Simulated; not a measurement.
# HfTeSe: from a guess to a relaxed structure

Where does this trial cell of HfTeSe go when cell and atoms are let free?

Computed with an electronic-structure code (DFT PBE, scalar-relativistic, plane waves, PAW, unless a step's input says otherwise).

### 1 Starting point

It takes space group P-6m2 (No. 187, hexagonal). Conventional cell: a = 4.452 Å, b = 4.452 Å, c = 4.373 Å, α = 90.00°, β = 90.00°, γ = 120.00°. Around Hf (site symmetry -6m2) lie 6 Se at 3.37 Å and 6 Te at 3.37 Å. Te (site symmetry -6m2) has 3 Se at 2.57 Å and 6 Hf at 3.37 Å in its first shell of neighbours. Around Se (site symmetry -6m2) lie 3 Te at 2.57 Å and 6 Hf at 3.37 Å.

Coordinates:

```cif
data_structure
_symmetry_space_group_name_H-M 'P-6m2'
_symmetry_Int_Tables_number 187
_cell_length_a 4.4523
_cell_length_b 4.4523
_cell_length_c 4.3728
_cell_angle_alpha 90.000
_cell_angle_beta 90.000
_cell_angle_gamma 120.000
_cell_volume 75.07
loop_
_atom_site_label
_atom_site_type_symbol
_atom_site_symmetry_multiplicity
_atom_site_Wyckoff_symbol
_atom_site_fract_x
_atom_site_fract_y
_atom_site_fract_z
_atom_site_occupancy
Hf1 Hf 1 b 0.00000 0.00000 0.50000 1
Te1 Te 1 e 0.66667 0.33333 0.00000 1
Se1 Se 1 c 0.33333 0.66667 0.00000 1
```

Recipe of the guess: species swapped into a database cell of GdNiAs (P-6m2, No. 187), with Hf on the Gd sites, Se on the Ni sites and Te on the As sites. Lengths come from tabulated atomic sizes and are only a guess.

### 2 A first look at the guess

The input, input.yaml:

```yaml
crystal:
  lattice:
    - [4.45229378, 0.0, 0.0]
    - [-2.22614689, 3.85579951, 0.0]
    - [0.0, 0.0, 4.37284406]
  atoms:
    - { symbol: Hf, position: [0.0, 0.0, 0.5] }
    - { symbol: Te, position: [0.66666667, 0.33333333, 0.0] }
    - { symbol: Se, position: [0.33333333, 0.66666667, 0.0] }
basis:
  ecutwfc: 420
kpoints:
  mp_grid: { grid: [6, 6, 4] }
hamiltonian:
  xc: pbe
scf:
  occupations: { method: gaussian, width: 0.1 }
  lower_state_search: "off"
output:
  forces: true
  stress: true
  eigenvalues: true
```

The run is started by

```sh
$ dft run input.yaml --threads 1 --pin off --max-ram 2560MiB --backend cpu --events-out ev --progress --plain --runs-dir out
```

Standard output, shortened:

```text
[...]
SCF converged after 9 iterations
Free energy (F): -28167.368027 eV
[...]
E sigma→0 (E₀):  -28167.358147 eV
Entropy (-TS):   -0.019760 eV (-6.587 meV/atom)
Fermi energy:    14.123013 eV
[...]
--- Forces (eV/Å), atoms counted from 1 ---
  atom   1  Hf     0.00000000     0.00000000     0.00000000
  atom   2  Te    -0.00000000    -0.00000000     0.00000000
  atom   3  Se     0.00000000     0.00000000     0.00000000
[...]
--- Stress (GPa, compression-positive) ---
       17.609661       0.000000      -0.000000
        0.000000      17.609661      -0.000000
       -0.000000      -0.000000     -13.270201
  P = ⅓ Tr σ = 7.3164 GPa (73.164 kbar)
--- Band table (eV; the first three rows and the last of 21) ---
[...]
```

Run time: 11 s. Hardware: 1 thread of Intel Xeon at 2.50GHz (Skylake/Cascade Lake), shared host; peak memory 0.38 GiB.

The probe gives pressure 7.3 GPa, largest force 0.00 eV/Å, gap on this mesh none (metal). A cheap, loose relaxation comes first.

### 3 Coarse relaxation

Changes to input.yaml since step 2:

```diff
@@ -22 +22,6 @@
   eigenvalues: true
+relax:
+  adjacent_minimum: "off"
+  f_tol: 0.04
+  max_steps: 70
+  cell: { stress_tol: 0.4 }
```

The run is started by

```sh
$ dft run input.yaml --threads 1 --pin off --max-ram 2560MiB --backend cpu --events-out ev --progress --plain --runs-dir out
```

Standard output:

```text
Warning: RAYON_NUM_THREADS=1 ignored (pool sized by the plan → 1); use --threads N
Engine: dft, x86_64-unknown-linux-gnu
Pseudopotentials: kind: paw
Pseudopotential: Hf, paw, valence charge 26, recommended cutoff 420 eV (normal), Hf.paw
Pseudopotential: Te, paw, valence charge 16, recommended cutoff 420 eV (normal), Te.paw
Pseudopotential: Se, paw, valence charge 16, recommended cutoff 420 eV (normal), Se.paw
Functional definition: PBE
  parameter kappa = 0.804
  parameter beta = 0.06672455060314922
  exchange = pbe_x(kappa = kappa, mu = beta*pi^2/3)
  correlation = pbe_c(beta = beta)
Crystal: 3 atoms, lattice volume = 75.069 Å³
Basis set: ecut = 420 eV, 1497 PW (Γ), exchange–correlation on 60×60×60 points (8 copies of the dense FFT grid, shifted against one another)
Bands: 35, of which v1, the nominal top of the filled ones, is band 29 counted from 1 (28 counted from 0)
Symmetry: 12 space group operations
Space group: P-6m2 (ITA 187), of the structure as read, at distance tolerance 4.2e-5 Å
k-points: 21 of 144 (time reversal used)
Non-local potential: Hf, projectors of the file, l = 0: 3, l = 1: 2, l = 2: 2, l = 3: 3
Non-local potential: Te, projectors of the file, l = 0: 2, l = 1: 2, l = 2: 2, l = 3: 2
Non-local potential: Se, projectors of the file, l = 0: 2, l = 1: 2, l = 2: 3, l = 3: 1
PAW form: soft (Blöchl's): semilocal exchange-correlation on the pseudo side does not see the compensation charge
PAW one-centre angular grid: Hf, 590 points (default); XC on 64 Gauss nodes
PAW one-centre angular grid: Te, 590 points (default); XC on 64 Gauss nodes
PAW one-centre angular grid: Se, 590 points (default); XC on 64 Gauss nodes
Initial density: superposition of atomic densities (neutral atoms: chi_scale 0, normalization atom), corrected by the library's trained network
Initial wavefunctions: pseudopotential atomic-orbital guess
Functional: x = pbe(κ = 0.804, μ = 0.2195149727645171), c = pbe(β = 0.06672455060314922)
SCF iter   1: F=—  HF=-28167.376778 eV  |F-HF|=—  |Δ(HF+E_count)|=         —  Δρ=5.98e-3  dr2=4.10e-2  ethr=1.77e-3  ⟨swp⟩=6.0  Hψ=2754  notcnv=0
preconditioner: auto → Kerker (q_TF=auto, 2.613 Å⁻¹)  [metal: Δε(μ)=0.040 eV  Ē_g=11.266 eV  σ=0.100 eV  W_gap=0.22  n_scr=20 (ndim 8)  ℏωp=23.5 eV  f_vac=0.000  D(μ)=3.84/eV (n_scr^D=28)]
SCF iter   2: F=—  HF=-28167.370311 eV  |F-HF|=—  |Δ(HF+E_count)|=   6.47e-3  Δρ=3.42e-3  dr2=1.14e-2  ethr=7.06e-5  ⟨swp⟩=2.0  Hψ=1109  notcnv=0  defer=1
SCF iter   3: F=—  HF=-28167.369071 eV  |F-HF|=—  |Δ(HF+E_count)|=   1.24e-3  Δρ=1.03e-3  dr2=1.70e-3  ethr=1.96e-5  ⟨swp⟩=2.0  Hψ=1008  notcnv=0  defer=1
SCF iter   4: F=—  HF=-28167.368165 eV  |F-HF|=—  |Δ(HF+E_count)|=   9.06e-4  Δρ=5.50e-4  dr2=5.26e-4  ethr=2.94e-6  ⟨swp⟩=2.0  Hψ=1331  notcnv=0  defer=1
SCF iter   5: F=—  HF=-28167.368048 eV  |F-HF|=—  |Δ(HF+E_count)|=   1.16e-4  Δρ=1.97e-4  dr2=5.89e-5  ethr=9.06e-7  ⟨swp⟩=2.0  Hψ=917  notcnv=0  defer=1
SCF iter   6: F=—  HF=-28167.368028 eV  |F-HF|=—  |Δ(HF+E_count)|=   1.98e-5  Δρ=1.03e-4  dr2=1.12e-5  ethr=1.02e-7  ⟨swp⟩=2.0  Hψ=1292  notcnv=0  defer=1
SCF iter   7: F=—  HF=-28167.368027 eV  |F-HF|=—  |Δ(HF+E_count)|=   1.33e-6  Δρ=4.05e-5  dr2=1.33e-6  ethr=1.94e-8  ⟨swp⟩=2.0  Hψ=1329  notcnv=0  defer=1
SCF iter   8: F=—  HF=-28167.368027 eV  |F-HF|=—  |Δ(HF+E_count)|=   1.64e-7  Δρ=1.13e-5  dr2=9.19e-8  ethr=1.72e-10  ⟨swp⟩=6.3  Hψ=3654  notcnv=0
SCF iter   9: F=-28167.368027 eV  HF=-28167.368027 eV  |F-HF|=4.98e-10  |Δ(HF+E_count)|=   6.48e-8  Δρ=4.41e-6  dr2=1.67e-8  ethr=1.58e-10  ⟨swp⟩=4.0  Hψ=2658  notcnv=0
SCF 1 converged in 9 iterations: F = -28167.368027 eV  dr2 = 1.67e-8
relax step   1: F+E_penalty+E_count = -28167.36802721 eV  Δ(F+E_penalty+E_count) = +0.000e0 eV  max|allowed force component| = 1.264e-16 eV/Å  Δτ_max = 0.0000 Å  P = +7.316 GPa  Ω = 75.069 Å³  (9 SCF iters, dr2 threshold 1.00e-7 eV, accepted)
Crystal: 3 atoms, lattice volume = 78.253 Å³
Basis set: ecut = 420 eV, 1531 PW (Γ), exchange–correlation on 60×60×60 points (8 copies of the dense FFT grid, shifted against one another)
Initial density: handed on by an earlier stage of this run
Initial wavefunctions: those handed on with the density
iter 1 solved again at ethr=3.77e-4 eV; its pass at ethr=3.10e-3 eV (dr2=2.19e-1 eV) is discarded
SCF iter   1: F=—  HF=-28168.354188 eV  |F-HF|=—  |Δ(HF+E_count)|=         —  Δρ=9.40e-3  dr2=2.18e-1  ethr=3.77e-4  ⟨swp⟩=1.4  Hψ=4305  notcnv=0
preconditioner: auto → Resta (q_TF=auto, 2.595 Å⁻¹)  ε∞=5.2  [insulator: Δε(μ)=0.109 eV  Ē_g=11.166 eV  σ=0.100 eV  W_gap=0.55  n_scr=20 (ndim 8)  ℏωp=23.0 eV  f_vac=0.000  D(μ)=3.09/eV (n_scr^D=20)  ε∞_Penn≈5.2]
SCF iter   2: F=—  HF=-28168.321725 eV  |F-HF|=—  |Δ(HF+E_count)|=   3.25e-2  Δρ=5.01e-3  dr2=6.42e-2  ethr=3.77e-4  ⟨swp⟩=2.0  Hψ=1097  notcnv=0
preconditioner: auto → Kerker (q_TF=auto, 2.595 Å⁻¹)  [metal: Δε(μ)=0.096 eV  Ē_g=11.214 eV  σ=0.100 eV  W_gap=0.49  n_scr=20 (ndim 8)  ℏωp=23.0 eV  f_vac=0.000  D(μ)=2.92/eV (n_scr^D=20)]
SCF iter   3: F=—  HF=-28168.313645 eV  |F-HF|=—  |Δ(HF+E_count)|=   8.08e-3  Δρ=1.65e-3  dr2=2.76e-3  ethr=1.11e-4  ⟨swp⟩=2.0  Hψ=1384  notcnv=0
SCF iter   4: F=—  HF=-28168.307469 eV  |F-HF|=—  |Δ(HF+E_count)|=   6.18e-3  Δρ=7.46e-4  dr2=3.61e-4  ethr=4.75e-6  ⟨swp⟩=2.0  Hψ=1405  notcnv=0
SCF iter   5: F=—  HF=-28168.307524 eV  |F-HF|=—  |Δ(HF+E_count)|=   5.49e-5  Δρ=3.41e-4  dr2=1.83e-4  ethr=6.22e-7  ⟨swp⟩=3.0  Hψ=1404  notcnv=0
SCF iter   6: F=—  HF=-28168.307394 eV  |F-HF|=—  |Δ(HF+E_count)|=   1.30e-4  Δρ=1.91e-4  dr2=2.93e-5  ethr=3.15e-7  ⟨swp⟩=2.0  Hψ=1324  notcnv=0
SCF iter   7: F=—  HF=-28168.307372 eV  |F-HF|=—  |Δ(HF+E_count)|=   2.23e-5  Δρ=4.95e-5  dr2=2.60e-6  ethr=5.06e-8  ⟨swp⟩=2.1  Hψ=1349  notcnv=0
SCF iter   8: F=—  HF=-28168.307373 eV  |F-HF|=—  |Δ(HF+E_count)|=   8.43e-7  Δρ=1.37e-5  dr2=2.65e-7  ethr=5.17e-10  ⟨swp⟩=6.0  Hψ=4324  notcnv=0
SCF iter   9: F=-28168.307373 eV  HF=-28168.307373 eV  |F-HF|=5.34e-8  |Δ(HF+E_count)|=   6.75e-8  Δρ=5.13e-6  dr2=3.89e-8  ethr=4.57e-10  ⟨swp⟩=5.8  Hψ=3207  notcnv=0
SCF 2 converged in 9 iterations: F = -28168.307373 eV  dr2 = 3.89e-8
relax step   2: F+E_penalty+E_count = -28168.30737266 eV  Δ(F+E_penalty+E_count) = -9.393e-1 eV  max|allowed force component| = 1.619e-17 eV/Å  Δτ_max = 0.0000 Å  P = +0.035 GPa  Ω = 78.253 Å³  energy of the carried Pulay correction = -6.269e-4 eV  (9 SCF iters, dr2 threshold 3.00e-7 eV, accepted)
Crystal: 3 atoms, lattice volume = 77.026 Å³
Basis set: ecut = 420 eV, 1495 PW (Γ), exchange–correlation on 60×60×60 points (8 copies of the dense FFT grid, shifted against one another)
iter 1 solved again at ethr=1.48e-4 eV; its pass at ethr=3.10e-3 eV (dr2=8.59e-2 eV) is discarded
SCF iter   1: F=—  HF=-28168.871448 eV  |F-HF|=—  |Δ(HF+E_count)|=         —  Δρ=7.72e-3  dr2=8.54e-2  ethr=1.48e-4  ⟨swp⟩=1.8  Hψ=4839  notcnv=0
preconditioner: auto → Kerker (q_TF=auto, 2.602 Å⁻¹)  [metal: Δε(μ)=0.045 eV  Ē_g=11.183 eV  σ=0.100 eV  W_gap=0.24  n_scr=20 (ndim 8)  ℏωp=23.2 eV  f_vac=0.000  D(μ)=3.32/eV (n_scr^D=26)]
SCF iter   2: F=—  HF=-28168.857204 eV  |F-HF|=—  |Δ(HF+E_count)|=   1.42e-2  Δρ=3.78e-3  dr2=2.24e-2  ethr=1.47e-4  ⟨swp⟩=1.3  Hψ=773  notcnv=0
preconditioner: auto → Resta (q_TF=auto, 2.602 Å⁻¹)  ε∞=5.3  [insulator: Δε(μ)=0.221 eV  Ē_g=11.212 eV  σ=0.100 eV  W_gap=0.57  n_scr=20 (ndim 8)  ℏωp=23.2 eV  f_vac=0.000  D(μ)=3.69/eV (n_scr^D=26)  ε∞_Penn≈5.3]
SCF iter   3: F=—  HF=-28168.853200 eV  |F-HF|=—  |Δ(HF+E_count)|=   4.00e-3  Δρ=9.76e-4  dr2=1.19e-3  ethr=3.86e-5  ⟨swp⟩=2.0  Hψ=1093  notcnv=0
SCF iter   4: F=—  HF=-28168.852936 eV  |F-HF|=—  |Δ(HF+E_count)|=   2.64e-4  Δρ=6.06e-4  dr2=4.40e-4  ethr=2.05e-6  ⟨swp⟩=2.8  Hψ=1531  notcnv=0
SCF iter   5: F=—  HF=-28168.852804 eV  |F-HF|=—  |Δ(HF+E_count)|=   1.32e-4  Δρ=2.17e-4  dr2=5.76e-5  ethr=7.58e-7  ⟨swp⟩=2.1  Hψ=1255  notcnv=0
SCF iter   6: F=—  HF=-28168.852794 eV  |F-HF|=—  |Δ(HF+E_count)|=   1.00e-5  Δρ=9.04e-5  dr2=5.69e-6  ethr=9.93e-8  ⟨swp⟩=2.0  Hψ=1213  notcnv=0
SCF iter   7: F=-28168.852796 eV  HF=-28168.852796 eV  |F-HF|=2.46e-8  |Δ(HF+E_count)|=   2.56e-6  Δρ=1.83e-5  dr2=2.53e-7  ethr=5.17e-10  ⟨swp⟩=6.3  Hψ=4637  notcnv=0
SCF 3 converged in 7 iterations: F = -28168.852796 eV  dr2 = 2.53e-7
relax step   3: F+E_penalty+E_count = -28168.85279634 eV  Δ(F+E_penalty+E_count) = -5.454e-1 eV  max|allowed force component| = 1.927e-17 eV/Å  Δτ_max = 0.0000 Å  P = -1.922 GPa  Ω = 77.026 Å³  energy of the carried Pulay correction = -4.905e-4 eV  (7 SCF iters, dr2 threshold 3.00e-7 eV, accepted)
[... 13 lines left out ...]
relax step   4: F+E_penalty+E_count = -28169.31439368 eV  Δ(F+E_penalty+E_count) = -4.616e-1 eV  max|allowed force component| = 4.395e-17 eV/Å  Δτ_max = 0.0000 Å  P = -2.008 GPa  Ω = 74.595 Å³  energy of the carried Pulay correction = -1.345e-4 eV  (8 SCF iters, dr2 threshold 3.00e-7 eV, accepted)
[... 13 lines left out ...]
relax step   5: F+E_penalty+E_count = -28169.68496053 eV  Δ(F+E_penalty+E_count) = -3.706e-1 eV  max|allowed force component| = 2.621e-17 eV/Å  Δτ_max = 0.0000 Å  P = -0.932 GPa  Ω = 71.703 Å³  energy of the carried Pulay correction = +3.205e-4 eV  (8 SCF iters, dr2 threshold 3.00e-7 eV, accepted)
[... 12 lines left out ...]
relax step   6: F+E_penalty+E_count = -28169.95964294 eV  Δ(F+E_penalty+E_count) = -2.747e-1 eV  max|allowed force component| = 3.816e-17 eV/Å  Δτ_max = 0.0000 Å  P = +0.850 GPa  Ω = 68.971 Å³  energy of the carried Pulay correction = +7.654e-4 eV  (7 SCF iters, dr2 threshold 3.00e-7 eV, accepted)
[... 12 lines left out ...]
relax step   7: F+E_penalty+E_count = -28169.95217388 eV  Δ(F+E_penalty+E_count) = +7.469e-3 eV  max|allowed force component| = 2.467e-17 eV/Å  Δτ_max = 0.0000 Å  P = +3.925 GPa  Ω = 66.763 Å³  energy of the carried Pulay correction = +1.125e-3 eV  (8 SCF iters, dr2 threshold 3.00e-7 eV, rejected (line search))
[... 15 lines left out ...]
relax step   8: F+E_penalty+E_count = -28170.03301804 eV  Δ(F+E_penalty+E_count) = -7.338e-2 eV  max|allowed force component| = 4.934e-17 eV/Å  Δτ_max = 0.0000 Å  P = +0.422 GPa  Ω = 69.155 Å³  energy of the carried Pulay correction = +6.915e-4 eV  (10 SCF iters, accepted)
[... 12 lines left out ...]
relax step   9: F+E_penalty+E_count = -28170.03393912 eV  Δ(F+E_penalty+E_count) = -9.211e-4 eV  max|allowed force component| = 8.250e-17 eV/Å  Δτ_max = 0.0000 Å  P = +0.051 GPa  Ω = 69.450 Å³  energy of the carried Pulay correction = +6.393e-4 eV  (6 SCF iters, dr2 threshold 3.00e-7 eV, accepted)
Basis set: ecut = 420 eV, 1373 PW (Γ), exchange–correlation on 72×72×48 points (8 copies of the dense FFT grid, shifted against one another)
Initial wavefunctions: pseudopotential atomic-orbital guess (no wavefunctions were taken with the density)
iter 1 solved again at ethr=5.65e-8 eV; its pass at ethr=3.10e-3 eV (dr2=3.28e-5 eV) is discarded
SCF iter   1: F=—  HF=-28170.035174 eV  |F-HF|=—  |Δ(HF+E_count)|=         —  Δρ=9.23e-4  dr2=1.52e-5  ethr=5.65e-8  ⟨swp⟩=3.9  Hψ=4652  notcnv=0
preconditioner: auto → Resta (q_TF=auto, 2.648 Å⁻¹)  ε∞=5.6  [insulator: Δε(μ)=0.146 eV  Ē_g=11.358 eV  σ=0.100 eV  W_gap=0.67  n_scr=26 (ndim 8)  ℏωp=24.4 eV  f_vac=0.000  D(μ)=1.91/eV (n_scr^D=8)  ε∞_Penn≈5.6]
SCF iter   2: F=—  HF=-28170.036447 eV  |F-HF|=—  |Δ(HF+E_count)|=   1.27e-3  Δρ=4.80e-4  dr2=8.94e-6  ethr=2.62e-8  ⟨swp⟩=2.1  Hψ=1356  notcnv=0
SCF iter   3: F=—  HF=-28170.036775 eV  |F-HF|=—  |Δ(HF+E_count)|=   3.29e-4  Δρ=2.45e-4  dr2=1.66e-6  ethr=1.54e-8  ⟨swp⟩=2.0  Hψ=1302  notcnv=0
SCF iter   4: F=—  HF=-28170.036891 eV  |F-HF|=—  |Δ(HF+E_count)|=   1.15e-4  Δρ=6.57e-6  dr2=2.41e-8  ethr=2.86e-9  ⟨swp⟩=2.0  Hψ=1032  notcnv=0
SCF iter   5: F=—  HF=-28170.036891 eV  |F-HF|=—  |Δ(HF+E_count)|=   1.94e-8  Δρ=2.84e-6  dr2=3.46e-9  ethr=4.16e-11  ⟨swp⟩=2.0  Hψ=1348  notcnv=0
SCF iter   6: F=-28170.036891 eV  HF=-28170.036891 eV  |F-HF|=4.99e-9  |Δ(HF+E_count)|=  1.02e-10  Δρ=1.78e-6  dr2=2.87e-10  ethr=3.31e-12  ⟨swp⟩=5.2  Hψ=3007  notcnv=0
SCF 10 converged in 6 iterations: F = -28170.036891 eV  dr2 = 2.87e-10
relax step  10: F+E_penalty+E_count = -28170.03689082 eV  Δ(F+E_penalty+E_count) = -2.952e-3 eV  max|allowed force component| = 1.072e-16 eV/Å  Δτ_max = 0.0000 Å  P = +0.148 GPa  Ω = 69.450 Å³  stress off target by 2.44e-1 GPa  SCF on the basis re-selected at this cell (its energy is not comparable with the rows above)  (6 SCF iters)
basis re-selected at this cell: Δ(F+E_penalty+E_count) = -2.952e-3 eV, ΔP = +0.098 GPa vs the last step (what re-selecting the basis moved, of the pressure what is left beyond the Pulay correction that the steps carried, after the strain that the cell walked since its last selection, with what the two solves' SCF thresholds leave and, on support functions, any second-order correction that the steps lacked; it is no measure of the basis error at this ecutwfc). The dense FFT grid was sized anew with the basis: this SCF ran on 36×36×24 points, the steps before it on 30×30×30, so part of this shift can come from that change (see relax.cell in the input reference). This SCF's stress stands 2.44e-1 GPa from its target on what of the cell is left free (relax.cell.stress_tol is 4.00e-1 GPa) and its largest allowed force component is 1.07e-16 eV/Å (relax.f_tol is 4.00e-2 eV/Å): within both
SCF converged after 6 iterations
Free energy (F): -28170.036891 eV
Harris-Foulkes:  -28170.036891 eV  (|F-HF|=4.99e-9)
Internal energy: -28170.027319 eV  (E = F + TS)
E sigma→0 (E₀):  -28170.032105 eV
Entropy (-TS):   -0.009572 eV (-3.191 meV/atom)
Fermi energy:    15.196859 eV
--- Per-component energies (eV) ---
  E_band       = -578.981065
  E_kinetic    = 719.269491
  E_local      = -8641.227636  (includes V_loc(G=0)·N_el)
  E_nonlocal   = -2150.782198
  E_hartree    = 4347.133084
  E_xc         = -527.854931
  E_vxc        = -467.733405  (∫ρ·V_xc dr)
  E_paw        = -13498.729701  (= ΣΔE_a)
  E_vpaw       = 1267.226896  (= ΣTr[D̂ρ^β])
  E_aug_tail   = -0.000709  (compensation charges beyond the density's cutoff)
  E_ewald      = -8417.834720
  E_smearing   = -0.009572  (= −TS)
  E_closure    = 0.000000  (closes the sum)
  Σ components = -28170.036891   (vs F -28170.036891, Δ=0.00e0)
--- Forces (eV/Å), atoms counted from 1 ---
  atom   1  Hf     0.00000000     0.00000000     0.00000000
  atom   2  Te    -0.00000000    -0.00000000    -0.00000000
  atom   3  Se    -0.00000000    -0.00000000    -0.00000000
  max |Σ_I F_I| component: 1.23e-16 eV/Å
--- Stress (GPa, compression-positive) ---
        0.243756       0.000000       0.000000
        0.000000       0.243756      -0.000000
        0.000000      -0.000000      -0.042153
  P = ⅓ Tr σ = 0.1485 GPa (1.485 kbar)
--- Band table (eV; the first three rows and the last of 21) ---
  k-point 0: bands = ["-48.3202", "-33.1215", "-33.1215", "-33.0424", "-33.0424", "-33.0213", "-22.5468", "-22.5389", "-22.5389", "-22.5149", "-22.5149", "-16.9723", "-16.9723", "-16.6016", "-0.0781", "1.6603", "1.6716", "1.6960", "1.6960", "1.7159", "1.7159", "1.7597", "4.0879", "9.1423", "9.1423", "12.6146", "12.7799", "12.7799", "14.4607", "16.1815", "17.4229", "17.4229", "17.7152", "17.7364", "17.7364"]
  k-point 1: bands = ["-48.3126", "-33.1214", "-33.1214", "-33.0431", "-33.0431", "-33.0187", "-22.5381", "-22.5381", "-22.5227", "-22.5227", "-22.5189", "-16.9543", "-16.9543", "-16.7743", "0.5108", "1.6651", "1.6720", "1.6912", "1.6912", "1.7277", "1.7277", "1.7430", "4.6838", "9.8168", "9.8168", "10.4251", "12.4784", "12.4784", "14.2559", "14.7199", "16.4745", "16.4745", "17.7921", "17.7921", "18.1686"]
  k-point 2: bands = ["-48.3050", "-33.1214", "-33.1214", "-33.0437", "-33.0437", "-33.0162", "-22.5372", "-22.5372", "-22.5306", "-22.5306", "-22.4910", "-16.9420", "-16.9363", "-16.9363", "1.2825", "1.6690", "1.6724", "1.6865", "1.6865", "1.7399", "1.7399", "1.7486", "5.6400", "7.8223", "10.8481", "10.8481", "12.0479", "12.1338", "12.1338", "14.7965", "14.7965", "18.3793", "18.8249", "19.3563", "19.3563"]
  k-point 20: bands = ["-48.3049", "-33.1214", "-33.1214", "-33.0437", "-33.0437", "-33.0162", "-22.5371", "-22.5371", "-22.5308", "-22.5303", "-22.4907", "-16.9401", "-16.9393", "-16.9381", "1.6703", "1.6708", "1.6714", "1.6837", "1.7227", "1.7394", "1.7395", "2.0695", "3.7222", "9.3453", "9.5205", "10.0107", "12.4732", "12.8205", "13.9247", "16.3987", "16.6775", "16.8328", "17.6177", "17.8503", "18.6843"]
--- Relaxed structure (9 steps of the walk, 8 accepted, 1 SCFs on fresh bases) ---
  F+E_penalty+E_count = -28170.03689082 eV   max|allowed force component| = 1.072e-16 eV/Å   (the final SCF, on the basis selected at the relaxed cell)
  cell:  # Å, volume = 69.4496 Å³
    - [4.989449500927734, 5.963626546901057e-17, 9.824647186862294e-34]
    - [-2.494724750463867, 4.320990018703008, 6.0899100880887705e-34]
    - [9.649329595795407e-34, 1.2477581373873374e-33, 3.2213199574110627]
  atoms:
    - { symbol: Hf, position: [2.8848743063946054e-34, 5.397257542314271e-34, 0.49999999999999994] }
    - { symbol: Te, position: [0.6666666666666666, 0.3333333333333333, 4.276423536147513e-50] }
    - { symbol: Se, position: [0.3333333333333333, 0.6666666666666666, 0.0] }
```

Run time: 2.1 min. Hardware: 1 thread of Intel Xeon at 2.50GHz (Skylake/Cascade Lake), shared host; peak memory 0.4 GiB.

The steps of the relaxation:

| step | E - E(step 1) (eV/cell) | largest force component (eV/Å) | pressure (GPa) | volume (Å³) |
| --- | --- | --- | --- | --- |
| 1 | 0.0000 | 0.0000 | 7.32 | 75.07 |
| 2 | -0.9393 | 0.0000 | 0.04 | 78.25 |
| 3 | -1.4848 | 0.0000 | -1.92 | 77.03 |
| 4 | -1.9464 | 0.0000 | -2.01 | 74.60 |
| 5 | -2.3169 | 0.0000 | -0.93 | 71.70 |
| 6 | -2.5916 | 0.0000 | 0.85 | 68.97 |
| 7 | -2.5841 | 0.0000 | 3.92 | 66.76 |
| 8 | -2.6650 | 0.0000 | 0.42 | 69.15 |
| 9 | -2.6659 | 0.0000 | 0.05 | 69.45 |
| 10 | -2.6689 | 0.0000 | 0.15 | 69.45 |

Step 1 is the start. Step 10 repeats the geometry before it on a plane-wave basis chosen anew for that cell, so its energy need not be comparable with the rows above. Step 7 was tried and not accepted.

|  | before | after | change |
| --- | --- | --- | --- |
| a (Å) | 4.452 | 4.989 | +12.1 % |
| b (Å) | 4.452 | 4.989 | +12.1 % |
| c (Å) | 4.373 | 3.221 | -26.3 % |
| volume (Å³/atom) | 25.02 | 23.15 | -7.5 % |
| shortest distance (Å) | 2.571 | 2.881 | +12.1 % |
| space group (0.01 Å) | P-6m2 | P-6m2 | same |

The run keeps the 12 symmetry operations of the start, so it could not have lowered the symmetry.

[end of part 1 of 3]
